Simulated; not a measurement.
TlPt:

```xyz
6
Lattice="5.6050 0.0000 0.0000 -2.8025 4.8541 0.0000 0.0000 0.0000 4.6390" Properties=species:S:1:pos:R:3 pbc="T T T"
Tl   -1.4013    2.4270    0.0000
Tl    1.4013    2.4270    0.0000
Tl    2.8025    0.0000    0.0000
Pt    2.8025    1.6180    2.3195
Pt    0.0000    3.2360    2.3195
Pt    0.0000    0.0000    0.0000
```

```yaml
Program: an electronic-structure code
Task: relaxation of cell and atoms
Functional: PBE
Potentials_or_basis: built-in PAW earlier set
Cutoff: "570 eV (not typed: the program's choice for these potentials)"
k_mesh: 6 × 6 × 6
Occupations: fermi-dirac, width 0.05 eV
Spin: no spin polarisation
```

At the start: volume 21.04 Å³/atom.

**Question.** How do energy, volume and symmetry change on relaxing?

**Answer.** It ends after 16 steps and the volume is 25.34 Å³/atom (+20.5 %); space group P6/mmm (No. 191, to 0.05 Å).

The path:
| step | energy change (eV) | largest force (eV/Å) | volume (Å³) |
| --- | --- | --- | --- |
| 1 | 0.0000 | 0.0000 | 126.21 |
| 2 | -0.8120 | 0.0000 | 139.96 |
| 3 | -1.0434 | 0.0000 | 142.43 |
| 4 | -1.2631 | 0.0000 | 143.51 |
| 5 | -1.3239 | 0.0000 | 144.10 |
| 6 | -1.3243 | 0.0000 | 146.85 |
| 7 | -1.3272 | 0.0000 | 145.52 |
| 8 | -1.3827 | 0.0000 | 145.52 |
| 9 | -1.4030 | 0.0000 | 147.55 |
| 10 | -1.4187 | 0.0000 | 149.55 |
| 11 | -1.4322 | 0.0000 | 151.55 |
| 12 | -1.4338 | 0.0000 | 151.88 |
| 13 | -1.4341 | 0.0000 | 151.85 |
| 14 | -1.4361 | 0.0000 | 151.85 |
| 15 | -1.4362 | 0.0000 | 152.05 |
| 16 | -1.4362 | 0.0000 | 152.05 |

Final structure:
```
Tl Pt
1.0
     6.74810    0.00000    0.00000
    -3.37405    5.84403    0.00000
     0.00000    0.00000    3.85553
Tl Pt
3 3
Direct
  0.00000 0.50000 0.00000
  0.50000 0.50000 0.00000
  0.50000 0.00000 0.00000
  0.66667 0.33333 0.50000
  0.33333 0.66667 0.50000
  0.00000 0.00000 0.00000
```

Caveat: the volume moved by over 15 %; the plane-wave basis is chosen anew once the cell has moved, so the energies of steps on either side of that aren't comparable.

Run time: the PBE cell relaxation behind this (6 atoms in its input) took 4.1 min (wall time) on 2 threads of Arm Neoverse V1, with a peak memory of 0.74 GiB. The command was `dft run input.yaml --threads 2 --pin off --max-ram 5632MiB --backend cpu --events-out ev --progress --plain --runs-dir out`. The host was shared, and the program was a development build.
